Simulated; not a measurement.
# NaScSe2: response to strain, part 2 of 2

Aim: deform NaScSe2 (zz strain of +1 %) and compute stress, forces and field gradients with LAPW, PAW and all-electron datasets made for the crystal.

DFT PBEsol; a database cell (COD). «Crystal datasets» are all-electron PAW datasets made for this crystal. The steps go on from the part before.

## 5. All-electron PAW on datasets made for the crystal

input.yaml reads:

```yaml
crystal:
  lattice:
    - [1.9595499654, 1.1313467, 6.9716967]
    - [-1.9595499654, 1.1313467, 6.9716967]
    - [0.0, -2.2626934, 6.9716967]
  atoms:
    - { symbol: Na, position: [0.0, 0.0, 0.0] }
    - { symbol: Sc, position: [0.5, 0.5, 0.5] }
    - { symbol: Se, position: [0.23958, 0.23958, 0.23958] }
    - { symbol: Se, position: [0.76042, 0.76042, 0.76042] }
kpoints:
  mp_grid: { grid: [7, 7, 7] }
scf:
  occupations: { method: fermi_dirac, width: 0.02 }
hamiltonian:
  xc: pbesol
  pseudopotentials: { kind: all_electron, datasets: crystal }
output:
  forces: true
  stress: true
  eigenvalues: true
  efg: { contact_densities: true }
```

Started as:

```
$ dft run input.yaml --threads 1 --pin off --max-ram 4096MiB --backend cpu --events-out ev --progress --plain --runs-dir out
```

Standard output:

```text
basis.fft_grid_basis auto: the FFT boxes are laid along the combinations [[1, 0, -1], [0, 1, -1], [0, 0, 1]] of the cell's own vectors, 3.919, 3.919 and 7.330 Å long. The dense box has 24×24×45 points. Along the cell's own vectors, as sized, it would have 45×45×45, 3.52 times as many. Of the 12 symmetry operations that the crystal satisfies within crystal.symmetry.tolerance (time reversal apart; of a slab, those that keep its plane) the dense box along the cell's own vectors carries 12, and the one as laid loses 8 of those. basis.fft_grid_basis: typed keeps the cell's own vectors: state it where this run's energies or levels are differenced outside the engine with another run's, or held beside a run that keeps those vectors.
hamiltonian.pseudopotentials.datasets: crystal makes datasets for this crystal and solves the spheres of its atoms anew in each pass: cutoff 320.0 eV, the density's 1280.0 eV; for an error of 0.50 meV an atom under PBE, 2.0 meV for the cell; an energy difference from a run of another recipe may be off by several times the error for the cell, under r2SCAN by more, where some 0.1 meV an atom stays at smaller errors; Na in spheres of 1.376 Å, 9 of its electrons in bands; Sc in spheres of 1.349 Å, 11 of its electrons in bands; Se in spheres of 1.376 Å, 16 of its electrons in bands
Engine: dft
Pseudopotentials: kind: all_electron
Pseudopotential: Na, paw, valence charge 9, recommended cutoff 320 eV (normal), Koelling and Harmon's equation, gaussian nucleus
Pseudopotential: Sc, paw, valence charge 11, recommended cutoff 320 eV (normal), Koelling and Harmon's equation, gaussian nucleus
Pseudopotential: Se, paw, valence charge 16, recommended cutoff 320 eV (normal), Koelling and Harmon's equation, gaussian nucleus
Functional definition: PBEsol
  exchange = pbesol_x
  correlation = pbesol_c
Crystal: 4 atoms, lattice volume = 92.735 Å³
Basis set: ecut = 320 eV, 1203 PW (Γ), FFT grids on a1−a3, a2−a3, a3, exchange–correlation on 48×48×90 points (8 copies of the dense FFT grid, shifted against one another)
Bands: 32, of which v1, the nominal top of the filled ones, is band 26 counted from 1 (25 counted from 0)
Symmetry: 12 space group operations
Space group: R-3m (ITA 166), of the structure as read, at distance tolerance 4.5e-5 Å
k-points: 44 of 343
Non-local potential: Na, projectors of the file, l = 0: 2, l = 1: 2
Non-local potential: Sc, projectors of the file, l = 0: 2, l = 1: 2, l = 2: 2
Non-local potential: Se, projectors of the file, l = 0: 1, l = 1: 1, l = 2: 3
PAW form: soft (Blöchl's): semilocal exchange-correlation on the pseudo side does not see the compensation charge
PAW one-centre angular grid: Na, 110 points (default); XC on its mesh's 2019 points in the sphere
PAW one-centre angular grid: Sc, 590 points (default); XC on its mesh's 1951 points in the sphere
PAW one-centre angular grid: Se, 590 points (default); XC on its mesh's 1903 points in the sphere
Initial density: superposition of atomic densities (neutral atoms: chi_scale 0, normalization atom)
Initial wavefunctions: pseudopotential atomic-orbital guess
Functional: x = pbesol(κ = 0.804, μ = 0.12345679012345678), c = pbesol(β = 0.046)
iter 1 solved again at ethr=4.51e-3 eV; its pass at ethr=1.00e-1 eV (dr2=2.35e0 eV) is discarded
SCF iter   1: F=—  HF=-157349.220373 eV  |F-HF|=—  |Δ(HF+E_count)|=         —  Δρ=3.54e-2  dr2=2.26e0  ethr=4.51e-3  ⟨swp⟩=5.6  Hψ=6928  notcnv=0
preconditioner: auto → Resta (q_TF=auto, 2.478 Å⁻¹)  ε∞=4.2  [insulator: Δε(μ)=2.103 eV  Ē_g=8.682 eV  σ=0.020 eV  W_gap=1.00  n_scr=28 (ndim 8)  ℏωp=15.4 eV  f_vac=0.000  D(μ)=0.00/eV (n_scr^D=0)  ε∞_Penn≈4.2]
SCF iter   2: F=—  HF=-157348.720145 eV  |F-HF|=—  |Δ(HF+E_count)|=   5.00e-1  Δρ=1.47e-2  dr2=3.98e-1  ethr=4.34e-3  ⟨swp⟩=4.3  Hψ=3493  notcnv=0  defer=2
SCF iter   3: F=—  HF=-157348.643911 eV  |F-HF|=—  |Δ(HF+E_count)|=   7.62e-2  Δρ=6.61e-3  dr2=6.53e-2  ethr=7.65e-4  ⟨swp⟩=4.0  Hψ=3604  notcnv=0  defer=4
SCF iter   4: F=—  HF=-157348.637661 eV  |F-HF|=—  |Δ(HF+E_count)|=   6.25e-3  Δρ=2.76e-3  dr2=1.15e-2  ethr=1.26e-4  ⟨swp⟩=4.5  Hψ=3616  notcnv=0  defer=6
iter 5 solved again at ethr=2.12e-6 eV; its pass at ethr=2.21e-5 eV (dr2=1.10e-3 eV) is discarded
SCF iter   5: F=—  HF=-157348.640865 eV  |F-HF|=—  |Δ(HF+E_count)|=   3.20e-3  Δρ=7.99e-4  dr2=1.10e-3  ethr=2.12e-6  ⟨swp⟩=2.1  Hψ=6603  notcnv=0  defer=2
SCF iter   6: F=—  HF=-157348.640877 eV  |F-HF|=—  |Δ(HF+E_count)|=   1.19e-5  Δρ=2.39e-4  dr2=7.29e-5  ethr=2.12e-6  ⟨swp⟩=3.0  Hψ=2799  notcnv=0  defer=1
SCF iter   7: F=—  HF=-157348.640862 eV  |F-HF|=—  |Δ(HF+E_count)|=   1.50e-5  Δρ=1.28e-4  dr2=1.63e-5  ethr=1.40e-7  ⟨swp⟩=3.0  Hψ=2994  notcnv=0
SCF iter   8: F=—  HF=-157348.640876 eV  |F-HF|=—  |Δ(HF+E_count)|=   1.39e-5  Δρ=2.51e-5  dr2=1.07e-6  ethr=3.13e-8  ⟨swp⟩=3.0  Hψ=2786  notcnv=0
SCF iter   9: F=—  HF=-157348.640876 eV  |F-HF|=—  |Δ(HF+E_count)|=   1.41e-7  Δρ=1.13e-5  dr2=2.17e-7  ethr=2.06e-9  ⟨swp⟩=3.0  Hψ=2892  notcnv=0
SCF iter  10: F=-157348.640876 eV  HF=-157348.640876 eV  |F-HF|=4.48e-9  |Δ(HF+E_count)|=   2.97e-9  Δρ=2.63e-6  dr2=1.23e-8  ethr=4.17e-10  ⟨swp⟩=3.4  Hψ=2958  notcnv=0
SCF 1 converged in 10 iterations: F = -157348.640877 eV  dr2 = 1.23e-8
  Residual-converged pass: ⟨swp⟩=4.0  Hψ=3864  notcnv=0  max |occ|·‖R‖ = 6.6e-6 eV (tolerance 6.7e-6 eV)  dr2=1.26e-8  dr2_onsite=8.90e-9  max |Δocc| = 3.4e-18
SCF converged after 10 iterations
Free energy (F): -157348.640877 eV
Harris-Foulkes:  -157348.640877 eV  (|F-HF|=4.48e-9)
Internal energy: -157348.640877 eV  (E = F + TS)
E sigma→0 (E₀):  -157348.640877 eV
Past the cutoff: the bands carry plane waves up to 1.75 times it, of which those up to 1.5 times it add -0.000441 eV an atom, each by itself; the spheres take 0.000345 eV an atom off the energy for waves past 1.75 times it
By the cutoff:   a pressure is off by up to 0.007 GPa (1.2 times the spheres' own share and the shells' term, over an atom's volume, and 0.004 GPa: a bound that held against runs at twice the plane waves)
Past the cutoffs: a stress includes 0.0015 GPa for waves and charges beyond them, in addition to the slope of what the spheres take
In the spheres:  the bands' charges fall short by 4.9e-7 e at most (sound up to 1e-3)
Fermi energy:    7.983450 eV
--- Per-component energies (eV) ---
  The terms above E_closure are by the made datasets' own strengths, without shells solved beside the bands.
--- Forces (eV/Å), atoms counted from 1 ---
  atom   1  Na     0.00000000     0.00000000    -0.00000000
  atom   2  Sc    -0.00000000     0.00000000     0.00000000
  atom   3  Se     0.00000000     0.00000000    -0.18513173
  atom   4  Se     0.00000000    -0.00000000     0.18513173
  max |Σ_I F_I| component: 8.33e-17 eV/Å
--- Stress (GPa, compression-positive) ---
       -1.739042       0.000000       0.000000
        0.000000      -1.739042      -0.000000
        0.000000      -0.000000      -1.979941
  P = ⅓ Tr σ = -1.8193 GPa (-18.193 kbar)
--- PAW observables at the nuclei: V_zz in 10²¹ V/m², potentials from the cell's mean, atoms counted from 1 ---
  atom   1  Na V_zz =    -0.257685   η = 0.0000   by run symmetry: allowed
            electrostatic potential = -977.718155 V   contact ρ = 5879.007787 e/Å³
  atom   2  Sc V_zz =    -0.138407   η = 0.0000   by run symmetry: allowed
            electrostatic potential = -2364.373790 V   contact ρ = 48471.831217 e/Å³
  atom   3  Se V_zz =    +0.227142   η = 0.0000   by run symmetry: allowed
            electrostatic potential = -4707.595782 V   contact ρ = 262456.529817 e/Å³
  atom   4  Se V_zz =    +0.227142   η = 0.0000   by run symmetry: allowed
            electrostatic potential = -4707.595782 V   contact ρ = 262456.529817 e/Å³
--- Band table (eV; the first three rows and the last of 44) ---
  k-point 0: bands = ["-43.6396", "-41.9809", "-39.0753", "-39.0753", "-39.0753", "-39.0753", "-39.0702", "-39.0701", "-39.0688", "-39.0688", "-39.0686", "-39.0686", "-20.6858", "-20.6467", "-20.6467", "-15.7256", "-15.7256", "-15.7250", "-5.2358", "-4.3990", "3.2920", "5.6694", "5.6694", "6.8750", "7.3829", "7.3829", "9.2649", "9.2649", "9.4319"]
  k-point 1: bands = ["-43.6395", "-41.9802", "-39.0753", "-39.0753", "-39.0752", "-39.0751", "-39.0701", "-39.0701", "-39.0688", "-39.0688", "-39.0686", "-39.0686", "-20.6831", "-20.6586", "-20.6493", "-15.7295", "-15.7265", "-15.7240", "-5.0970", "-4.3698", "3.5199", "5.1796", "5.6912", "6.2623", "6.9626", "7.0204", "9.2307", "9.6056", "9.6123"]
  k-point 2: bands = ["-43.6392", "-41.9788", "-39.0753", "-39.0753", "-39.0751", "-39.0747", "-39.0700", "-39.0700", "-39.0688", "-39.0686", "-39.0686", "-39.0684", "-20.6857", "-20.6766", "-20.6551", "-15.7380", "-15.7284", "-15.7220", "-4.7553", "-4.3036", "4.0435", "4.5190", "4.7961", "5.7115", "6.4837", "6.5007", "9.0033", "9.9802", "10.0424"]
  k-point 43: bands = ["-43.6395", "-41.9802", "-39.0753", "-39.0753", "-39.0752", "-39.0751", "-39.0701", "-39.0701", "-39.0688", "-39.0688", "-39.0686", "-39.0686", "-20.6831", "-20.6586", "-20.6493", "-15.7295", "-15.7265", "-15.7242", "-4.9966", "-4.5006", "4.2391", "4.7234", "5.7322", "6.1485", "6.3139", "6.9409", "9.1900", "9.5942", "9.9687"]
```

Run time: 19 s. Hardware: 1 thread of Intel Xeon Platinum 8488C (Sapphire Rapids), shared host; peak memory 0.86 GiB.

In short: pressure -1.82 GPa; gap on the k mesh 1.21 eV (an odd mesh misses the zone boundary); largest force 0.185 eV/Å; Vzz Na1 -0.26 (η = 0.00), Sc2 -0.14 (η = 0.00), Se3 0.23 (η = 0.00) (10²¹ V/m²).

## 6. Side by side

Stress (GPa, compression positive):

| method | xx | yy | zz | yz | xz | xy |
| --- | --- | --- | --- | --- | --- | --- |
| LAPW | -1.74 | -1.74 | -1.98 | 0.00 | 0.00 | 0.00 |
| PAW | -1.74 | -1.74 | -1.98 | 0.00 | 0.00 | 0.00 |
| crystal datasets | -1.74 | -1.74 | -1.98 | 0.00 | 0.00 | 0.00 |

Forces (eV/Å):

| atom | LAPW x | LAPW y | LAPW z | PAW x | PAW y | PAW z | crystal datasets x | crystal datasets y | crystal datasets z |
| --- | --- | --- | --- | --- | --- | --- | --- | --- | --- |
| Na1 | 0.000 | 0.000 | 0.000 | 0.000 | 0.000 | 0.000 | 0.000 | 0.000 | 0.000 |
| Sc2 | 0.000 | 0.000 | 0.000 | 0.000 | 0.000 | 0.000 | 0.000 | 0.000 | 0.000 |
| Se3 | 0.000 | 0.000 | -0.185 | 0.000 | 0.000 | -0.186 | 0.000 | 0.000 | -0.185 |
| Se4 | 0.000 | 0.000 | 0.185 | 0.000 | 0.000 | 0.186 | 0.000 | 0.000 | 0.185 |

```
          method  pressure (GPa)  gap on the k mesh (eV)  largest force (eV/Å)  Vzz Na1 (10²¹ V/m²)  Vzz Sc2 (10²¹ V/m²)  Vzz Se3 (10²¹ V/m²)  SCF cycles, by the record's count
            LAPW           -1.82                    1.21                 0.185                    –                    –                    –                                 10
             PAW           -1.82                    1.21                 0.186                -0.26                -0.14                 0.23                                  7
crystal datasets           -1.82                    1.21                 0.185                -0.26                -0.14                 0.23                                 10
```

## 7. Outcome

The summary covers parts 1 to 2.

```
                                 quantity                                              value
                                 pressure  LAPW -1.82, PAW -1.82, crystal datasets -1.82 GPa
largest shear or deviatoric stress (LAPW)                                           0.16 GPa
```

The largest part of the stress beyond the pressure is 0.16 GPa in size, in the zz component; the atoms are carried along and not relaxed. No run of the undeformed cell stands beside it, so pressure and stress hold what the given cell had before the change, as far as its symmetry allows. PAW: stress within 0.01 GPa of LAPW, forces within 1 meV/Å. Crystal datasets: stress within 0.01 GPa of LAPW, forces within 1 meV/Å.
